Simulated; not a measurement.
# AlN (F-43m): relaxations under a series of pressures from a Python script

How does AlN (F-43m) give way under pressure? Aim: relaxations under a series of pressures, for AlN (F-43m), run from a script.

Computed with an electronic-structure code, driven from Python. Level of theory: DFT PBE, plane waves, PAW.

### 1 The structure

It takes space group F-43m (No. 216, cubic). Conventional cell: a = 4.368 Å, b = 4.368 Å, c = 4.368 Å, α = 90.00°, β = 90.00°, γ = 90.00°. Al (site symmetry -43m) is surrounded by 4 N at 1.89 Å. N (site symmetry -43m) is surrounded by 4 Al at 1.89 Å.

No structure file is read: the coordinates are typed or built in the script.

### 2 The script

compress_aln.py reads:

```python
"""Volume and enthalpy of AlN against pressure."""

import warnings

import dft
import numpy as np
import pandas as pd

def edges_and_angles(cell):
    cell = np.asarray(cell)
    a, b, c = np.linalg.norm(cell, axis=1)
    cosines = cell[1] @ cell[2] / (b * c), cell[0] @ cell[2] / (a * c), cell[0] @ cell[1] / (a * b)
    return (a, b, c, *np.degrees(np.arccos(cosines)))

warnings.simplefilter("ignore", dft.DeckWarning)

lattice = dft.Lattice.of(
    [0.0, 2.18399356, 2.18399356],
    [2.18399356, 0.0, 2.18399356],
    [2.18399356, 2.18399356, 0.0],
)
sites = [
    ("Al", [0.0, 0.0, 0.0]),
    ("N", [0.75, 0.75, 0.75]),
]
crystal = dft.Crystal(lattice=lattice)
for symbol, position in sites:
    crystal = crystal.atom(symbol, position)

job = (
    crystal.calculation()
    .functional("pbe")
    .kpoints(8)
    .occupations("Fixed")
)

# H = F + PV, with 1 GPa A^3 = 1/160.21766 eV
rows = []
for pressure in [0, 5, 10, 20]:
    result = job.relax(cell=True, pressure=pressure).run()
    cell = result.lattice.cell_ang
    n_atoms = len(result.lattice.sites)
    volume = abs(np.linalg.det(cell)) / n_atoms
    enthalpy = result.report["free_energy_ev"] / n_atoms + pressure * volume / 160.21766
    rows.append((pressure, volume, enthalpy, *edges_and_angles(cell)))
    print(f"{pressure} GPa done: {volume:.4f} A^3/atom")

table = pd.DataFrame(rows, columns=["P_GPa", "V_A3_atom", "H_eV_atom", "a", "b", "c", "alpha", "beta", "gamma"])
print(table.round(4).to_string(index=False))
p, v = np.array([row[0] for row in rows], float), np.array([row[1] for row in rows])
print("mean bulk modulus between rows (GPa):", np.round(-np.diff(p) / np.diff(np.log(v)), 1))
```

### 3 Launch

On the command line:

```sh
$ python compress_aln.py
```

Log:

```text
0 GPa done: 10.6710 A^3/atom
5 GPa done: 10.4103 A^3/atom
10 GPa done: 10.1780 A^3/atom
20 GPa done: 9.7766 A^3/atom
 P_GPa  V_A3_atom  H_eV_atom      a      b      c  alpha  beta  gamma
     0    10.6710  -462.1055 3.1135 3.1135 3.1135   60.0  60.0   60.0
     5    10.4103  -461.7766 3.0879 3.0879 3.0879   60.0  60.0   60.0
    10    10.1780  -461.4554 3.0648 3.0648 3.0648   60.0  60.0   60.0
    20     9.7766  -460.8330 3.0240 3.0240 3.0240   60.0  60.0   60.0
mean bulk modulus between rows (GPa): [202.1 221.6 248.5]
```

It took 13 s on 1 thread of Arm Neoverse V2, shared host; peak memory 0.37 GiB.

### 4 What each run gave

One row for each of the 4 runs:

```tsv
run	pressure asked (GPa)	energy from run 1 (meV/atom)	final volume (Å³/atom)	pressure (GPa)	gap on the mesh (eV)	SCF cycles in all	CPU time (s)
1	0	0.00	10.67	0.01	3.31	32	3.6
2	5	4.01	10.41	5.00	3.33	18	1.8
3	10	14.81	10.18	10.00	3.34	31	3.5
4	20	52.02	9.78	20.00	3.36	33	3.4
```

### 5 The relaxation of run 1, step by step

The steps of the relaxation:

```
step  energy from step 1 (eV/cell)  largest force component (eV/Å)  pressure (GPa)  volume (Å³)
   1                        0.0000                          0.0000            4.85        20.83
   2                       -0.0048                          0.0000            2.35        21.08
   3                       -0.0058                          0.0000            0.07        21.32
   4                       -0.0058                          0.0000            0.00        21.33
   5                       -0.0075                          0.0000            0.15        21.33
   6                       -0.0075                          0.0000            0.00        21.34
   7                       -0.0076                          0.0000            0.01        21.34
```

Step 1 is the start. Steps 5, 7 each repeat the geometry before them on a plane-wave basis chosen anew, so the energy can jump there without any move.

Lengths and angles in the start's conventional setting:

«Before» is this run's own start.

|  | before | after | change |
| --- | --- | --- | --- |
| a (Å) | 4.368 | 4.403 | +0.8 % |
| b (Å) | 4.368 | 4.403 | +0.8 % |
| c (Å) | 4.368 | 4.403 | +0.8 % |
| volume (Å³/atom) | 10.42 | 10.67 | +2.4 % |
| shortest distance (Å) | 1.891 | 1.907 | +0.8 % |
| space group (0.01 Å) | F-43m | F-43m | same |

Forces and stress were held to the start's 24 operations: a distortion of lower symmetry was not tested.

### 6 How the relaxation of run 4 went

Relaxation path:

```
step  energy from step 1 (eV/cell)  largest force component (eV/Å)  pressure (GPa)  volume (Å³)
   1                        0.0000                          0.0000            4.85        20.83
   2                        0.0403                          0.0000           13.45        20.08
   3                        0.0957                          0.0000           20.54        19.54
   4                        0.0908                          0.0000           19.98        19.58
   5                        0.0937                          0.0000           19.69        19.58
   6                        0.0964                          0.0000           20.00        19.55
   7                        0.0964                          0.0000           20.00        19.55
```

Step 1 is the start. Steps 5, 7 each repeat the geometry before them on a plane-wave basis chosen anew, so the energy can jump there without any move.

Lengths and angles in the start's conventional setting:

«Before» is this run's own start.

|  | before | after | change |
| --- | --- | --- | --- |
| a (Å) | 4.368 | 4.277 | -2.1 % |
| b (Å) | 4.368 | 4.277 | -2.1 % |
| c (Å) | 4.368 | 4.277 | -2.1 % |
| volume (Å³/atom) | 10.42 | 9.78 | -6.2 % |
| shortest distance (Å) | 1.891 | 1.852 | -2.1 % |
| space group (0.01 Å) | F-43m | F-43m | same |

The run keeps the 24 symmetry operations of the start, so it could not have lowered the symmetry.

Under a set pressure the enthalpy E + pV is minimised, so E itself may rise.

### 7 Results

```
                                   quantity               value
bulk modulus between neighbouring pressures  202.1 to 248.5 GPa
                              runs compared                   4
                            range of energy      52.02 meV/atom
```

In words: The crystal stiffens as it is compressed. The volume falls from 10.67 Å³ an atom at 0 GPa to 9.78 at 20 GPa, by 8.4 %. Between 0 and 5 GPa, -V dP/dV is about 202 GPa, a mean over that step. In run 1, the volume grew by 2.4 % over 4 moves, and the space group stayed F-43m. In run 4, the volume shrank by 6.2 % over 4 moves under the 20 GPa asked, and the space group stayed F-43m. What to keep in mind:
- At a fixed pressure a relaxation lowers the enthalpy F + PV, while F alone can rise.
- Edges and angles that the script prints are those of the cell as typed, here a primitive one.
- This cell is a computed structure, which may not be the phase found in nature.
- Symmetry holds the cell in this phase, so another phase that may be stable under pressure is not reached.
